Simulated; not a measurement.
**Ge: response to strain**

Ge is deformed so: zz strain of +1 %. What stress and forces result, by LAPW, PAW and all-electron datasets made for the crystal?

Program: an electronic-structure code. Level of theory: DFT PBEsol, scalar-relativistic. These are calculated values, not measurements.

## Step 1: The starting structure

Symmetry: P6_3/mmc, No. 194, hexagonal system. Conventional cell: a = 3.998 Å, b = 3.998 Å, c = 6.599 Å, α = 90.00°, β = 90.00°, γ = 120.00°. Ge (site symmetry 3m) has 4 Ge at 2.45 to 2.47 Å as nearest neighbours.

Coordinates:

```
CELL_PARAMETERS angstrom
3.99759 0.00000 0.00000
-1.99879 3.46201 0.00000
0.00000 0.00000 6.59938
ATOMIC_POSITIONS crystal
Ge 0.66667 0.33333 0.06290
Ge 0.33333 0.66667 0.56290
Ge 0.66667 0.33333 0.43710
Ge 0.33333 0.66667 0.93710
```

Atoms are numbered in the order of the input: Ge1, Ge2, Ge3, Ge4.

## Step 2: After the deformation

Space group P6_3/mmc before, P6_3/mmc after.

## Step 3: All-electron LAPW

input.yaml reads:

```yaml
crystal:
  lattice:
    - [3.9975858431, 0.0, 0.0]
    - [-1.9987929216, 3.462010894, 0.0]
    - [0.0, 0.0, 6.6653717295]
  atoms:
    - { symbol: Ge, position: [0.6666666667, 0.3333333333, 0.06290125] }
    - { symbol: Ge, position: [0.3333333333, 0.6666666667, 0.56290125] }
    - { symbol: Ge, position: [0.6666666667, 0.3333333333, 0.43709875] }
    - { symbol: Ge, position: [0.3333333333, 0.6666666667, 0.93709875] }
kpoints:
  mp_grid: { grid: [11, 11, 6] }
  band_path:
    path:
      - [0.0, 0.0, 0.0]
      - [0.5, 0.0, 0.0]
      - [0.3333333333, 0.3333333333, 0.0]
      - [0.0, 0.0, 0.0]
      - [0.0, 0.0, 0.5]
      - [0.5, 0.0, 0.5]
      - [0.3333333333, 0.3333333333, 0.5]
      - [0.0, 0.0, 0.5]
      - [0.5, 0.0, 0.5]
    npoints: 5
scf:
  occupations: { method: fermi_dirac, width: 0.05 }
hamiltonian:
  xc: pbesol
  pseudopotentials: { kind: all_electron, lapw: { basis_error: 0.001 } }
output:
  forces: true
  stress: true
  eigenvalues: true
```

Run with:

```bash
$ dft run input.yaml --threads 1 --pin off --max-ram 6144MiB --backend cpu --events-out ev --progress --plain --runs-dir out
```

Output:

```text
LAPW: plane waves up to 9.088 Å⁻¹, error target 1.0e-3 eV per atom; small_component_spin mean_spin; Ge in spheres of 1.228 Å, 22 of its electrons in bands, Dirac shells []
Engine: dft
Pseudopotentials: kind: all_electron
Pseudopotential: Ge, LAPW, valence charge 22, Koelling and Harmon's equation, gaussian nucleus
Functional definition: PBEsol
  exchange = pbesol_x
  correlation = pbesol_c
Crystal: 4 atoms, lattice volume = 92.247 Å³
Basis set: ecut = 314.6858802817104 eV, 1141 PW (Γ), exchange–correlation at level 2
Bands: 53, of which v1, the nominal top of the filled ones, is band 44 counted from 1 (43 counted from 0)
Symmetry: 24 space group operations
Space group: P63/mmc (ITA 194), of the structure as read, at distance tolerance 4.5e-5 Å
k-points: 64 of 726
Non-local potential: Ge, projectors of the file, none
Initial density: superposition of atomic densities (chi_scale 0.1, normalization cell)
Initial wavefunctions: plane waves of lowest kinetic energy (no species holds an atomic orbital)
Functional: x = pbesol(κ = 0.804, μ = 0.12345679012345678), c = pbesol(β = 0.046)
iter 1 solved again at ethr=9.02e-4 eV; its pass at ethr=1.00e-1 eV (dr2=7.94e-1 eV) is discarded
SCF iter   1: F=—  HF=-228299.512970 eV  |F-HF|=—  |Δ(HF+E_count)|=         —  Δρ=2.81e-2  dr2=7.98e-1  ethr=9.02e-4  ⟨swp⟩=2.1  Hψ=20807  notcnv=0
preconditioner: auto → Kerker (q_TF=auto, 2.707 Å⁻¹)  [metal: Δε(μ)=0.077 eV  Ē_g=23.701 eV  σ=0.050 eV  W_gap=0.36  n_scr=34 (ndim 8)  ℏωp=28.9 eV  f_vac=0.091  D(μ)=0.10/eV (n_scr^D=0)]
SCF iter   2: F=—  HF=-228299.416082 eV  |F-HF|=—  |Δ(HF+E_count)|=   9.69e-2  Δρ=1.96e-2  dr2=4.82e-1  ethr=9.02e-4  ⟨swp⟩=2.0  Hψ=9486  notcnv=0
SCF iter   3: F=—  HF=-228299.358013 eV  |F-HF|=—  |Δ(HF+E_count)|=   5.81e-2  Δρ=6.82e-3  dr2=9.05e-2  ethr=5.48e-4  ⟨swp⟩=2.0  Hψ=10050  notcnv=0
SCF iter   4: F=—  HF=-228299.286696 eV  |F-HF|=—  |Δ(HF+E_count)|=   7.13e-2  Δρ=3.89e-3  dr2=2.86e-2  ethr=1.03e-4  ⟨swp⟩=2.0  Hψ=9486  notcnv=0
SCF iter   5: F=—  HF=-228299.283927 eV  |F-HF|=—  |Δ(HF+E_count)|=         —  Δρ=1.41e-3  dr2=2.95e-3  ethr=3.25e-5  ⟨swp⟩=2.0  Hψ=9943  notcnv=0
the basis was enlarged: its passes take 278.6 KiB over the memory plan, 1 of 1 planned eigensolver slots
iter 6 solved again at ethr=2.90e-7 eV; its pass at ethr=3.35e-6 eV (dr2=2.56e-4 eV) is discarded
SCF iter   6: F=—  HF=-228299.286110 eV  |F-HF|=—  |Δ(HF+E_count)|=   2.18e-3  Δρ=4.42e-4  dr2=2.55e-4  ethr=2.90e-7  ⟨swp⟩=2.0  Hψ=16809  notcnv=0
SCF iter   7: F=—  HF=-228299.286475 eV  |F-HF|=—  |Δ(HF+E_count)|=   3.65e-4  Δρ=1.17e-4  dr2=1.97e-5  ethr=2.90e-7  ⟨swp⟩=3.0  Hψ=10001  notcnv=0
SCF iter   8: F=—  HF=-228299.286501 eV  |F-HF|=—  |Δ(HF+E_count)|=   2.64e-5  Δρ=4.19e-5  dr2=3.05e-6  ethr=2.24e-8  ⟨swp⟩=3.0  Hψ=9951  notcnv=0
SCF iter   9: F=—  HF=-228299.286502 eV  |F-HF|=—  |Δ(HF+E_count)|=   1.14e-6  Δρ=1.25e-5  dr2=1.75e-7  ethr=3.46e-9  ⟨swp⟩=3.0  Hψ=9990  notcnv=0
SCF iter  10: F=-228299.286503 eV  HF=-228299.286503 eV  |F-HF|=4.53e-8  |Δ(HF+E_count)|=   1.52e-7  Δρ=4.95e-6  dr2=3.15e-8  ethr=1.99e-10  ⟨swp⟩=3.0  Hψ=9996  notcnv=0
SCF 1 converged in 10 iterations: F = -228299.286503 eV  dr2 = 3.15e-8
NSCF: frozen V_eff on 41 k-points
SCF converged after 10 iterations
Free energy (F): -228299.286503 eV
Harris-Foulkes:  -228299.286503 eV  (|F-HF|=4.53e-8)
Internal energy: -228299.285193 eV  (E = F + TS)
E sigma→0 (E₀):  -228299.285848 eV
Entropy (-TS):   -0.001310 eV (-0.328 meV/atom)
Fermi energy:    9.657843 eV
--- Per-component energies (eV) ---
  E_band       = -4196.488171
  E_kinetic    = 233061.360448
  E_xc         = -8511.810611
  E_electrostatic = -452848.835030  (all electrons and nuclei)
  E_smearing   = -0.001310  (= −TS)
  E_closure    = 0.000000  (closes the sum)
  E_atoms      = -228279.676078  (free atoms, spherical and without spin; not in F)
  Σ components = -228299.286503   (vs F -228299.286503, Δ=0.00e0)
  Basis errors (estimates in eV, not in F): energy 4.4e-4 per atom: plane waves 4.0e-4 (2.4e-4 summed), levels above the bands 1.1e-63, relativity 1.4e-8, radial functions 3.7e-5, core shells 7.7e-11; eigenvalues (radial functions only) 4.9e-7; not estimated: angular momenta, meshes, grids; target (lapw.basis_error) 1.0e-3; muffin-tin radii Ge 1.228 Å
--- Forces (eV/Å), atoms counted from 1 ---
  atom   1  Ge     0.00000000    -0.00000000     0.08241547
  atom   2  Ge    -0.00000000     0.00000000     0.08241547
  atom   3  Ge     0.00000000    -0.00000000    -0.08241547
  atom   4  Ge    -0.00000000     0.00000000    -0.08241547
  max |Σ_I F_I| component: 4.63e-18 eV/Å
--- Stress (GPa, compression-positive) ---
       -0.110100      -0.000000       0.000000
       -0.000000      -0.110100       0.000000
        0.000000       0.000000      -1.869171
  P = ⅓ Tr σ = -0.6965 GPa (-6.965 kbar)
--- Band table (eV; the first three rows and the last of 64) ---
  k-point 0: bands = ["-153.8043", "-153.8038", "-153.8026", "-153.8021", "-101.1188", "-101.1176", "-101.1148", "-101.1148", "-101.1143", "-101.1143", "-101.1128", "-101.1116", "-101.1058", "-101.1058", "-101.1054", "-101.1054", "-15.2430", "-15.2430", "-15.2077", "-15.2077", "-15.1966", "-15.1861", "-15.1785", "-15.1785", "-15.1308", "-15.1308", "-15.0039", "-15.0039", "-14.9973", "-14.9846", "-14.9701", "-14.9701", "-14.9573", "-14.9573", "-14.9263", "-14.9263", "-3.0824", "-1.1264", "2.0797", "8.2213", "8.2213", "9.4688", "9.4695", "9.5609", "9.7528", "9.7528", "11.9316", "11.9316", "12.2689", "14.1429", "14.1429", "15.5931", "16.9728"]
  k-point 1: bands = ["-153.8043", "-153.8039", "-153.8025", "-153.8021", "-101.1187", "-101.1177", "-101.1147", "-101.1147", "-101.1144", "-101.1144", "-101.1127", "-101.1117", "-101.1058", "-101.1058", "-101.1054", "-101.1054", "-15.2412", "-15.2412", "-15.2116", "-15.2116", "-15.1956", "-15.1865", "-15.1743", "-15.1743", "-15.1340", "-15.1340", "-15.0015", "-15.0015", "-14.9968", "-14.9857", "-14.9732", "-14.9732", "-14.9539", "-14.9539", "-14.9280", "-14.9280", "-3.0013", "-1.3744", "2.4941", "7.8734", "8.2925", "8.2925", "9.5859", "9.5859", "9.6473", "10.7296", "12.1014", "12.1014", "12.3552", "13.9571", "13.9571", "15.8483", "17.2201"]
  k-point 2: bands = ["-153.8042", "-153.8040", "-153.8024", "-153.8022", "-101.1185", "-101.1179", "-101.1147", "-101.1147", "-101.1145", "-101.1145", "-101.1125", "-101.1119", "-101.1057", "-101.1057", "-101.1055", "-101.1055", "-15.2362", "-15.2362", "-15.2197", "-15.2197", "-15.1931", "-15.1878", "-15.1648", "-15.1648", "-15.1424", "-15.1424", "-14.9953", "-14.9953", "-14.9950", "-14.9886", "-14.9796", "-14.9796", "-14.9471", "-14.9471", "-14.9327", "-14.9327", "-2.7613", "-1.8792", "3.4937", "6.2856", "8.5000", "8.5000", "9.2167", "9.2167", "9.9020", "10.7575", "12.5012", "12.5012", "13.4536", "13.5166", "13.5166", "16.3502", "16.6961"]
  k-point 63: bands = ["-153.8034", "-153.8034", "-153.8030", "-153.8030", "-101.1190", "-101.1190", "-101.1153", "-101.1153", "-101.1141", "-101.1141", "-101.1093", "-101.1093", "-101.1082", "-101.1082", "-101.1048", "-101.1048", "-15.2577", "-15.2577", "-15.2305", "-15.2305", "-15.1707", "-15.1707", "-15.1069", "-15.1069", "-15.0903", "-15.0903", "-15.0582", "-15.0582", "-15.0331", "-15.0331", "-15.0026", "-15.0026", "-14.9334", "-14.9334", "-14.9041", "-14.9041", "-0.0479", "-0.0479", "1.5453", "1.5453", "5.4535", "5.4535", "7.5792", "7.5792", "10.7776", "10.7776", "13.7024", "13.7024", "14.7706", "14.7706", "16.5364", "16.5364", "17.4714"]
```

It took 81 s on 1 thread of Intel Xeon Platinum 8375C at 2.90GHz (Ice Lake), shared host; peak memory 0.69 GiB.

In short: pressure -0.70 GPa; no gap; largest force 0.082 eV/Å.

## Step 4: PAW on the default files

input.yaml reads:

```yaml
crystal:
  lattice:
    - [3.9975858431, 0.0, 0.0]
    - [-1.9987929216, 3.462010894, 0.0]
    - [0.0, 0.0, 6.6653717295]
  atoms:
    - { symbol: Ge, position: [0.6666666667, 0.3333333333, 0.06290125] }
    - { symbol: Ge, position: [0.3333333333, 0.6666666667, 0.56290125] }
    - { symbol: Ge, position: [0.6666666667, 0.3333333333, 0.43709875] }
    - { symbol: Ge, position: [0.3333333333, 0.6666666667, 0.93709875] }
kpoints:
  mp_grid: { grid: [11, 11, 6] }
scf:
  occupations: { method: fermi_dirac, width: 0.05 }
hamiltonian:
  xc: pbesol
  pseudopotentials: { kind: paw }
output:
  forces: true
  stress: true
  eigenvalues: true
  efg: { contact_densities: true }
  write_density: true
  write_potential: true
  elf: true
  volumetric_format: npy
```

Run with:

```bash
$ dft run input.yaml --threads 1 --pin off --max-ram 6144MiB --backend cpu --events-out ev --progress --plain --runs-dir out
```

Output:

```text
[... 1 set-up line as earlier in the session ...]
Pseudopotentials: kind: paw
Pseudopotential: Ge, paw, valence charge 14, recommended cutoff 420 eV (normal)
[... 3 set-up lines as earlier in the session ...]
Crystal: 4 atoms, lattice volume = 92.247 Å³
Basis set: ecut = 420 eV, 1799 PW (Γ), exchange–correlation on 54×54×90 points (8 copies of the dense FFT grid, shifted against one another)
Bands: 34, of which v1, the nominal top of the filled ones, is band 28 counted from 1 (27 counted from 0)
[... 2 set-up lines as earlier in the session ...]
k-points: 64 of 726
Non-local potential: Ge, projectors of the file, l = 0: 2, l = 1: 2, l = 2: 3, l = 3: 1
PAW form: soft (Blöchl's): semilocal exchange-correlation on the pseudo side does not see the compensation charge
PAW frozen core: Ge, regenerated for the run's functional, and the local potential with it (the file was generated under x = pbe(κ = 0.804, μ = 0.2195149727645171), c = pbe(β = 0.06672455060314922))
PAW one-centre angular grid: Ge, 590 points (default); XC on 64 Gauss nodes
Initial density: superposition of atomic densities (neutral atoms: chi_scale 0, normalization atom), corrected by the library's trained network
Initial wavefunctions: pseudopotential atomic-orbital guess
[... 1 set-up line as earlier in the session ...]
SCF iter   1: F=—  HF=-17013.920861 eV  |F-HF|=—  |Δ(HF+E_count)|=         —  Δρ=2.32e-3  dr2=6.02e-3  ethr=1.77e-3  ⟨swp⟩=6.2  Hψ=8390  notcnv=0
preconditioner: auto → Kerker (q_TF=auto, 2.511 Å⁻¹)  [metal: Δε(μ)=0.112 eV  Ē_g=22.440 eV  σ=0.050 eV  W_gap=0.45  n_scr=22 (ndim 8)  ℏωp=28.9 eV  f_vac=0.075  D(μ)=0.15/eV (n_scr^D=0)]
SCF iter   2: F=—  HF=-17013.917579 eV  |F-HF|=—  |Δ(HF+E_count)|=   3.28e-3  Δρ=1.67e-3  dr2=3.31e-3  ethr=1.07e-5  ⟨swp⟩=1.0  Hψ=2732  notcnv=0  defer=1
SCF iter   3: F=—  HF=-17013.917632 eV  |F-HF|=—  |Δ(HF+E_count)|=   5.36e-5  Δρ=9.85e-4  dr2=4.19e-4  ethr=5.90e-6  ⟨swp⟩=2.0  Hψ=3915  notcnv=0  defer=1
SCF iter   4: F=—  HF=-17013.917161 eV  |F-HF|=—  |Δ(HF+E_count)|=   4.71e-4  Δρ=2.77e-4  dr2=1.45e-4  ethr=7.48e-7  ⟨swp⟩=2.0  Hψ=3915  notcnv=0  defer=1
SCF iter   5: F=—  HF=-17013.917193 eV  |F-HF|=—  |Δ(HF+E_count)|=   3.16e-5  Δρ=1.75e-4  dr2=3.26e-5  ethr=2.59e-7  ⟨swp⟩=2.2  Hψ=3887  notcnv=0  defer=1
SCF iter   6: F=—  HF=-17013.917142 eV  |F-HF|=—  |Δ(HF+E_count)|=   5.11e-5  Δρ=3.80e-5  dr2=2.20e-6  ethr=5.82e-8  ⟨swp⟩=2.0  Hψ=2639  notcnv=0  defer=1
SCF iter   7: F=—  HF=-17013.917144 eV  |F-HF|=—  |Δ(HF+E_count)|=   2.42e-6  Δρ=1.96e-5  dr2=2.63e-7  ethr=3.92e-9  ⟨swp⟩=2.0  Hψ=3919  notcnv=0  defer=1
SCF iter   8: F=-17013.917144 eV  HF=-17013.917144 eV  |F-HF|=1.49e-8  |Δ(HF+E_count)|=   3.20e-8  Δρ=4.43e-6  dr2=1.39e-8  ethr=1.79e-10  ⟨swp⟩=9.9  Hψ=14921  notcnv=0
SCF 1 converged in 8 iterations: F = -17013.917144 eV  dr2 = 1.39e-8
SCF converged after 8 iterations
Free energy (F): -17013.917144 eV
Harris-Foulkes:  -17013.917144 eV  (|F-HF|=1.49e-8)
Internal energy: -17013.915824 eV  (E = F + TS)
E sigma→0 (E₀):  -17013.916484 eV
Entropy (-TS):   -0.001320 eV (-0.330 meV/atom)
Fermi energy:    8.270265 eV
--- Per-component energies (eV) ---
  E_band       = -616.967633
  E_kinetic    = 445.478047
  E_local      = -9955.399320  (includes V_loc(G=0)·N_el)
  E_nonlocal   = 1680.398712
  E_hartree    = 4362.076027
  E_xc         = -299.472856
  E_vxc        = -258.409585  (∫ρ·V_xc dr)
  E_paw        = -7916.477280  (= ΣΔE_a)
  E_vpaw       = -1253.199484  (= ΣTr[D̂ρ^β])
  E_aug_tail   = 0.001345  (compensation charges beyond the density's cutoff)
  E_ewald      = -5334.192244
  E_core_change = 3.671745  (= ΣΔE_core)
  E_smearing   = -0.001320  (= −TS)
  E_closure    = -0.000000  (closes the sum)
  Σ components = -17013.917144   (vs F -17013.917144, Δ=0.00e0)
--- Forces (eV/Å), atoms counted from 1 ---
  atom   1  Ge    -0.00000000     0.00000000     0.08272143
  atom   2  Ge    -0.00000000    -0.00000000     0.08272143
  atom   3  Ge    -0.00000000     0.00000000    -0.08272143
  atom   4  Ge     0.00000000    -0.00000000    -0.08272143
  max |Σ_I F_I| component: 3.93e-17 eV/Å
--- Stress (GPa, compression-positive) ---
       -0.108468      -0.000000       0.000000
       -0.000000      -0.108468       0.000000
        0.000000       0.000000      -1.870720
  P = ⅓ Tr σ = -0.6959 GPa (-6.959 kbar)
--- PAW observables at the nuclei: V_zz in 10²¹ V/m², potentials from the cell's mean, atoms counted from 1 ---
  atom   1  Ge V_zz =    +1.404122   η = 0.0000   by run symmetry: allowed
            electrostatic potential = -4321.100159 V   contact ρ = 209849.483939 e/Å³
  atom   2  Ge V_zz =    +1.404122   η = 0.0000   by run symmetry: allowed
            electrostatic potential = -4321.100159 V   contact ρ = 209849.483939 e/Å³
  atom   3  Ge V_zz =    +1.404122   η = 0.0000   by run symmetry: allowed
            electrostatic potential = -4321.100159 V   contact ρ = 209849.483939 e/Å³
  atom   4  Ge V_zz =    +1.404122   η = 0.0000   by run symmetry: allowed
            electrostatic potential = -4321.100159 V   contact ρ = 209849.483939 e/Å³
--- Band table (eV; the first three rows and the last of 64) ---
  k-point 0: bands = ["-16.6278", "-16.6278", "-16.5925", "-16.5925", "-16.5816", "-16.5711", "-16.5631", "-16.5631", "-16.5154", "-16.5154", "-16.3886", "-16.3886", "-16.3823", "-16.3697", "-16.3550", "-16.3550", "-16.3419", "-16.3419", "-16.3113", "-16.3113", "-4.4698", "-2.5135", "0.6921", "6.8345", "6.8345", "8.0764", "8.0830", "8.1712", "8.3665", "8.3665", "10.5432", "10.5432", "10.8803", "12.7542"]
  k-point 1: bands = ["-16.6261", "-16.6261", "-16.5964", "-16.5964", "-16.5806", "-16.5714", "-16.5589", "-16.5589", "-16.5186", "-16.5186", "-16.3861", "-16.3861", "-16.3818", "-16.3708", "-16.3581", "-16.3581", "-16.3386", "-16.3386", "-16.3129", "-16.3129", "-4.3887", "-2.7616", "1.1065", "6.4848", "6.9057", "6.9057", "8.1995", "8.1995", "8.2576", "9.3390", "10.7132", "10.7132", "10.9668", "12.5686"]
  k-point 2: bands = ["-16.6210", "-16.6210", "-16.6045", "-16.6045", "-16.5781", "-16.5728", "-16.5494", "-16.5494", "-16.5270", "-16.5270", "-16.3801", "-16.3799", "-16.3799", "-16.3737", "-16.3644", "-16.3644", "-16.3319", "-16.3319", "-16.3176", "-16.3176", "-4.1487", "-3.2664", "2.1061", "4.8975", "7.1133", "7.1133", "7.8301", "7.8301", "8.5121", "9.3671", "11.1130", "11.1130", "12.0643", "12.1283"]
  k-point 63: bands = ["-16.6424", "-16.6424", "-16.6154", "-16.6154", "-16.5555", "-16.5555", "-16.4916", "-16.4916", "-16.4750", "-16.4750", "-16.4429", "-16.4429", "-16.4178", "-16.4178", "-16.3875", "-16.3875", "-16.3185", "-16.3185", "-16.2890", "-16.2890", "-1.4352", "-1.4352", "0.1580", "0.1580", "4.0664", "4.0664", "6.1921", "6.1921", "9.3886", "9.3886", "12.3147", "12.3147", "13.3813", "13.3813"]
```

Run time: 11 s. Hardware: 1 thread of Intel Xeon Platinum 8375C at 2.90GHz (Ice Lake), shared host; peak memory 0.5 GiB.

This run gives: pressure -0.70 GPa; largest force 0.083 eV/Å; Vzz Ge1 1.40 (η = 0.00) (10²¹ V/m²).

Density in a lattice plane of the grid's cell (edges 4.00 and 6.67 Å, at 0.333 of the third edge), which holds Ge.

Ten even steps from '0' (0.03 e/Å³) to '9' (38.79 e/Å³):
```
00000000000000
00000000000000
00000000000000
00000000000000
00000000000000
00000000000000
00000000000000
00000000000000
00000000000000
00000000011000
00000000397100
00000000164100
00000000000000
00000000000000
00000000000000
00000000000000
00000000000000
00000000164100
00000000397100
00000000011000
```
Columns run along the first of these edges and rows up along the second, over one cell in 14 and 20 even steps from the bottom left corner. Atoms in the plane (fractional): Ge at (0.67, 0.06), Ge at (0.67, 0.44).

ELF in the same plane.

Ten even steps from ' ' (0.02) to '@' (0.73):
```
%%**++++##%%%%**======++**%%
**++++++++******++====++****
============----------------
::--====--::....        ....
::--==----..              ..
::--====--::....        ....
============----------------
**++++++++******++====++****
%%**++++##%%%%**======++**%%
%%##****##%%##++::  ..--++##
%%**++++##%%**--      ..==**
**==----++**++==..    ::==**
==::....--++++++==::--==++++
::..    ..--**####**####**++
::        --**%%@@@@@@@@%%++
::..    ..--**##########**++
==::....--++++++==::--==++++
**==----++**++==..    ::==**
%%**++++##%%**--      ..==**
%%##****##%%##++::  ..--++##
```
Columns run along the first of these edges and rows up along the second, over one cell in 14 and 20 even steps from the bottom left corner. Atoms in the plane (fractional): Ge at (0.67, 0.06), Ge at (0.67, 0.44).

Both are smooth fields of the valence electrons: close to the nuclei they are not physical.

The highest ELF values outside the cores: 0.77 on the Ge–Ge line, 1.2 Å from Ge.

[end of part 1 of 2]
